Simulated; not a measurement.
Geometry optimisation, DFT LDA, scalar-relativistic, plane waves, PAW.

input.yaml

```yaml
crystal:
  lattice:
    - [0.0, 3.89, 3.89]
    - [3.89, 0.0, 3.89]
    - [3.89, 3.89, 0.0]
  atoms:
    - { symbol: Mg, position: [0.0, 0.0, 0.0] }
    - { symbol: O, position: [0.25, 0.25, 0.25] }
    - { symbol: Mg, position: [0.0, 0.0, 0.5] }
    - { symbol: O, position: [0.25, 0.25, 0.75] }
    - { symbol: Mg, position: [0.0, 0.5, 0.0] }
    - { symbol: O, position: [0.25, 0.75, 0.25] }
    - { symbol: Mg, position: [0.0, 0.5, 0.5] }
    - { symbol: O, position: [0.25, 0.75, 0.75] }
    - { symbol: Mg, position: [0.5, 0.0, 0.0] }
    - { symbol: O, position: [0.75, 0.25, 0.25] }
    - { symbol: Mg, position: [0.5, 0.0, 0.5] }
    - { symbol: O, position: [0.75, 0.25, 0.75] }
    - { symbol: Mg, position: [0.5, 0.5, 0.0] }
    - { symbol: O, position: [0.75, 0.75, 0.25] }
    - { symbol: Mg, position: [0.5, 0.5, 0.5] }
    - { symbol: O, position: [0.75, 0.75, 0.75] }
    - { symbol: P, position: [-0.12833276, 0.87454839, -0.11221591], spin: 1.0 }
magnetization:
  spin_polarized: true
basis:
  ecutwfc: 420.0
kpoints:
  mp_grid: { grid: [2, 2, 2] }
hamiltonian:
  xc: lda
  pseudopotentials: { kind: paw, paw: { folder: soft_1 } }
scf:
  occupations: { method: gaussian, width: 0.02 }
  lower_state_search: "off"
relax:
  f_tol: 0.03
  max_steps: 60
  adjacent_minimum: "off"
output:
  write_density: true
  write_potential: true
  elf: true
  volumetric_format: npy
```

Command:

```bash
$ dft run input.yaml --threads 2 --pin off --max-ram 5120MiB --backend cpu --events-out ev --progress --plain --runs-dir out
```

Where does it end, and by what steps?

It converged. Limits of this set-up: coarse k mesh, PAW files made for another functional. After 15 steps the energy has fallen by 21.598 eV; Mg1 moved furthest, 0.93 Å. The start is strongly strained (largest force component 14 eV/Å), so its close contacts needn't be bonds. Parted: Mg1–O8 (1.95 → 2.73 Å), Mg1–O12 (1.95 → 2.75 Å), Mg1–O14 (1.95 → 2.75 Å), O8–P17 (1.70 → 2.31 Å), O16–P17 (1.73 → 2.72 Å). Joined: Mg1–O2 (3.37 → 2.17 Å).

```
step  energy less start (eV)  largest force component (eV/Å)  accepted
   0                  0.0000                          13.763       yes
   1                 -9.9976                           6.803       yes
   2                -15.7380                           2.644       yes
   3                -16.1468                           3.109       yes
   4                -16.7056                           3.521       yes
   5                -17.3538                           3.607       yes
   6                -18.7998                           2.312       yes
   7                -19.8755                           1.604       yes
   8                -20.5511                           3.233       yes
   9                -20.8010                           3.608       yes
  10                -21.3379                           1.333       yes
  11                -21.4874                           1.208       yes
  12                -21.5936                           0.145       yes
  13                -21.5856                           0.188        no
  14                -21.5963                           0.087       yes
  15                -21.5976                           0.014       yes
```

```xyz
17
Lattice="0.0000 3.8900 3.8900 3.8900 0.0000 3.8900 3.8900 3.8900 0.0000" Properties=species:S:1:pos:R:3
Mg 0.606 0.496 0.493
O 1.769 1.789 1.787
Mg 1.985 2.045 -0.109
O 3.786 3.815 2.002
Mg 1.984 -0.106 2.043
O 3.787 2.006 3.813
Mg 3.718 1.963 1.961
O 5.725 3.954 3.951
Mg -0.446 1.696 1.693
O 2.160 3.875 3.871
Mg 1.810 3.790 1.937
O 3.839 5.623 4.066
Mg 1.811 1.941 3.787
O 3.838 4.067 5.618
Mg 3.923 3.841 3.837
O 5.562 5.761 5.759
P 3.788 -0.811 3.076
```

Run time: 2.3 min on 2 threads of Arm Neoverse V2 (shared host), peak memory 0.76 GiB.
